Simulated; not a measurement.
# CHBCl2O: inputs that go wrong

4 inputs were typed for CHBCl2O. Each is run as it stands; the log then has to tell whether the result can be used.

Program: an electronic-structure code, Gaussian basis. Level of theory: the settings change from run to run. These are calculated values, not measurements.

## (1) The relaxed structure

An earlier PBE0-D4 in a triple-zeta def2 set relaxation fixed the geometry.

SMILES `ClC1(Cl)BO1`, 6 atoms, charge 0, spin multiplicity 1.

Atoms are counted from 1 here; the program's logs count them from 0.

Bond lengths: Cl1–C2 1.741 Å, C2–Cl3 1.741 Å, C2–B4 1.506 Å, C2–O5 1.451 Å, B4–O5 1.340 Å, B4–H6 1.180 Å. Angles: Cl1–C2–Cl3 112.8°, Cl1–C2–B4 123.0°, Cl1–C2–O5 113.7°, Cl3–C2–B4 123.0°, Cl3–C2–O5 113.7°, B4–C2–O5 53.9°, C2–B4–O5 61.0°, C2–B4–H6 160.1°, O5–B4–H6 138.9°, C2–O5–B4 65.2°.

## (2) Input 1

in.yaml reads:

```yaml
crystal:
  periodic: [false, false, false]
  atoms:
    - {symbol: Cl, position_ang: [-0.809521, -1.721389, -0.846563]}
    - {symbol: C, position_ang: [0.100993, -0.519185, 0.023191]}
    - {symbol: Cl, position_ang: [1.303777, -1.214306, 1.072433]}
    - {symbol: B, position_ang: [-0.304862, 0.929248, 0.087385]}
    - {symbol: O, position_ang: [0.607980, 0.548946, -0.817383]}
    - {symbol: H, position_ang: [-0.856267, 1.912684, 0.434738]}
basis:
  gaussian: {orbitals: cc-pVTZ}
hamiltonian: {xc: {name: CCSD(T)}, dispersion: d4}
scf: {lower_state_search: light}
```

On the command line:

```sh
$ dft run in.yaml --threads 2 --pin off --events-out ev --progress --plain --max-ram 4352MiB
```

What it wrote:

```text
Error: YAML parse error: error: line 12 column 19: hamiltonian.xc: no functional is named "CCSD(T)"; the names, which are not case-sensitive, are SVWN5, SPW92, PBE, PBE0, PBEsol, revPBE, revPBE0, RPBE, rPW86-PBE, HSE06, wPBEh, LC-wPBE, HISS, HF, BLYP, B3LYP, B3LYP5, BHLYP, CAM-B3LYP, r2SCAN, r2SCANh, r2SCAN0, r2SCAN50, B97, wB97, wB97X, wB97X-V, B97M-V, wB97M-V, B2PLYP, B2GP-PLYP, PBE0-DH, PBE-QIDH
  --> <input>:12:19
   |
10 | basis:
11 |   gaussian: {orbitals: cc-pVTZ}
12 | hamiltonian: {xc: {name: CCSD(T)}, dispersion: d4}
   |                   ^ hamiltonian.xc: no functional is named "CCSD(T)"; the names, which are not case-sensitive, are SVWN5, SPW92, PBE, PBE0, PBEsol, revPBE, revPBE0, RPBE, rPW86-PBE, HSE06, wPBEh, LC-wPBE, HISS, HF, BLYP, B3LYP, B3LYP5, BHLYP, CAM-B3LYP, r2SCAN, r2SCANh, r2SCAN0, r2SCAN50, B97, wB97, wB97X, wB97X-V, B97M-V, wB97M-V, B2PLYP, B2GP-PLYP, PBE0-DH, PBE-QIDH
13 | scf: {lower_state_search: light}
   |
```

It took 0.05 s on 2 threads of AMD EPYC 7B13, shared host.

Diagnosis: The program refused the input. The method's name isn't one that the program takes here. Cure: set xc to hf, put the coupled-cluster method under correlation, and drop any dispersion key.

## (3) Input 2

in.yaml reads:

```yaml
crystal:
  periodic: [false, false, false]
  atoms:
    - {symbol: Cl, position_ang: [-0.809521, -1.721389, -0.846563]}
    - {symbol: C, position_ang: [0.100993, -0.519185, 0.023191]}
    - {symbol: Cl, position_ang: [1.303777, -1.214306, 1.072433]}
    - {symbol: B, position_ang: [-0.304862, 0.929248, 0.087385]}
    - {symbol: O, position_ang: [0.607980, 0.548946, -0.817383]}
    - {symbol: H, position_ang: [-0.856267, 1.912684, 0.434738]}
basis:
  gaussian: {orbitals: x2c-TZVPPall}
total_charge: -1
magnetization: {spin_polarized: true, initial_magnetization: 9}
hamiltonian: {xc: {name: HSE06}}
output: {forces: true}
```

Launched as before.

What it wrote:

```text
Functional definition: HSE06
  name "HSE06"
  cite "Heyd, Scuseria & Ernzerhof, J. Chem. Phys. 118, 8207 (2003) doi:10.1063/1.1564060"
  cite "Krukau, Vydrov, Izmaylov & Scuseria, J. Chem. Phys. 125, 224106 (2006) doi:10.1063/1.2404663"
  cite "Heyd & Scuseria, J. Chem. Phys. 120, 7274 (2004) doi:10.1063/1.1668634"
  cite "Ernzerhof & Perdew, J. Chem. Phys. 109, 3313 (1998) doi:10.1063/1.476928"
  cite "Perdew, Burke & Ernzerhof, Phys. Rev. Lett. 77, 3865 (1996) doi:10.1103/PhysRevLett.77.3865"
  parent pbe
  parameter a = 0.25
  parameter omega = 0.11/bohr
  # The whole range is PBE's own exchange, as in plane waves. The composition of these papers is wPBEh.
  exchange = pbe_x - a*pbe_x_sr(omega) + a*exact_x_sr(omega)
  correlation = pbe_c
1168 factors; their error is unknown
75 factors; integrals over basis functions are off by at most 3.0e-7 eV
mean field evaluation 1: about -28827.5577 eV, gradient 6.1e1 eV
mean field evaluation 2: about -28537.2275 eV, gradient 2.1e2 eV
mean field evaluation 4: about -28853.3548 eV, gradient 2.4e1 eV
mean field evaluation 8: about -28859.1973 eV, gradient 5.2e0 eV
mean field evaluation 16: about -28859.5935 eV, gradient 2.8e-1 eV
mean field evaluation 32: about -28859.6986 eV, gradient 1.5e-5 eV
mean field evaluation 64: about -28859.4106 eV, gradient 2.8e0 eV
mean field evaluation 96: about -28859.6984 eV, gradient 4.1e-2 eV
a density is far from that of the atoms, so the factors are made again for it
1268 factors; integrals over basis functions are off by at most 9.6e-4 eV
77 factors; integrals over basis functions are off by at most 2.9e-7 eV
mean field -28859.69897205 eV, -1060.5743754162 hartree, gradient 5.7e-7 eV, S^2 24.764648; 0 other end points of the search recorded, 0 dependent functions left out
the calculation of the forces begins
reference -28859.69901304 eV, -1060.5743769226 hartree; 32, 23 occupied and 159, 168 virtual orbitals, 1268 factors
Total energy: -28859.69901304 eV, -1060.5743769226 hartree
Relativity: scalar
Atom 0 at    -0.809521    -1.721389    -0.846563 Å, force    -3.919922    -4.796126    -3.699976 eV/Å
Atom 1 at     0.100993    -0.519185     0.023191 Å, force    -3.670853    -3.750975     5.700792 eV/Å
Atom 2 at     1.303777    -1.214306     1.072433 Å, force     4.859945    -2.717211     4.321845 eV/Å
Atom 3 at    -0.304862     0.929248     0.087385 Å, force    -4.491581     4.723800     3.395170 eV/Å
Atom 4 at     0.607980     0.548946    -0.817383 Å, force     7.430544     6.377756    -9.973014 eV/Å
Atom 5 at    -0.856267     1.912684     0.434738 Å, force    -0.208133     0.162757     0.255183 eV/Å
Dipole moment:     0.652010    -1.313296    -0.335220 e Å
```

Run time: 74 s. Hardware: 2 threads of AMD EPYC 7B13, shared host; peak memory 0.91 GiB.

What is wrong: It ended without an error, which proves nothing about the input. The spin is set far too high for this molecule. It asks for 9 unpaired electrons, far more than the species holds. Its energy belongs to an excited spin state, not the ground state. To mend it, set initial_magnetization back to that of the ground state.

## (4) Input 3

in.yaml reads:

```yaml
crystal:
  periodic: [false, false, false]
  atoms:
    - {symbol: Cl, position_ang: [-0.809521, -1.721389, -0.846563]}
    - {symbol: C, position_ang: [0.100993, -0.519185, 0.023191]}
    - {symbol: Cl, position_ang: [1.303777, -1.214306, 1.072433]}
    - {symbol: B, position_ang: [-0.304862, 0.929248, 0.087385]}
    - {symbol: O, position_ang: [0.607980, 0.548946, -0.817383]}
    - {symbol: H, position_ang: [-0.856267, 1.912684, 0.434738]}
basis:
  gaussian: {orbitals: def2-TZVP}
magnetization: {spin_polarized: true, initial_magnetization: 3}
hamiltonian: {xc: {name: wB97M-V}}
output: {forces: true}
```

Same command.

What it wrote:

```text
Error: a molecule whose nuclei and cores have a total charge of 54 cannot have a net charge of 0 together with 3 unpaired electrons
```

Run time: 0.05 s. Hardware: 2 threads of AMD EPYC 7B13, shared host.

Diagnosis: The program refused the input. The number of unpaired electrons doesn't fit the electron count. To mend it, make charge and initial_magnetization agree: an even electron count takes an even number of unpaired electrons.

## (5) Input 4

in.yaml reads:

```yaml
crystal:
  periodic: [false, false, false]
  atoms:
    - {symbol: Cl, position_ang: [-0.809521, -1.721389, -0.846563]}
    - {symbol: C, position_ang: [0.100993, -0.519185, 0.023191]}
    - {symbol: Cl, position_ang: [1.303777, -1.214306, 1.072433]}
    - {symbol: B, position_ang: [-0.304862, 0.929248, 0.087385]}
    - {symbol: O, position_ang: [0.607980, 0.548946, -0.817383]}
    - {symbol: H, position_ang: [-0.856267, 1.912684, 0.434738]}
basis:
  gaussian: {orbitals: def2-SVP}
magnetization: {spin_polarized: true, initial_magnetization: 0}
hamiltonian: {xc: {name: PBE}}
correlation: {method: rpa}
md: {timestep: 0.5 fs, n_steps: 50, ensemble: nve, temperature: 1500, initial_velocities: maxwell_boltzmann, seed: 405}
```

Launched as before.

What it wrote:

```text
Error: forces are implemented only for Hartree–Fock and Kohn–Sham states of molecules, for MP2, coupled cluster and FCI on these and for active spaces without a correction or with SC-NEVPT2: ask for no forces
```

Wall time 0.05 s (2 threads of AMD EPYC 7B13, shared host).

What is wrong: The program refused the input. The last message tells what the program can't do with this input.

## (6) Summary

| input | level | ended | cause | time |
| --- | --- | --- | --- | --- |
| 1 | CCSD(T)/cc-pVTZ | refused | the method's name isn't one that the program takes here | 0.05 s |
| 2 | HSE06/x2c-TZVPPall | converged | the spin is set far too high for this molecule | 74 s |
| 3 | wB97M-V/def2-TZVP | refused | the number of unpaired electrons doesn't fit the electron count | 0.05 s |
| 4 | RPA/def2-SVP | refused | see the message | 0.05 s |

In words: 3 refused, 1 converged. A refusal costs next to no computing time. The dangerous case is the input that converges on a wrong geometry, charge, spin, basis or grid: often only a look at the input shows it.
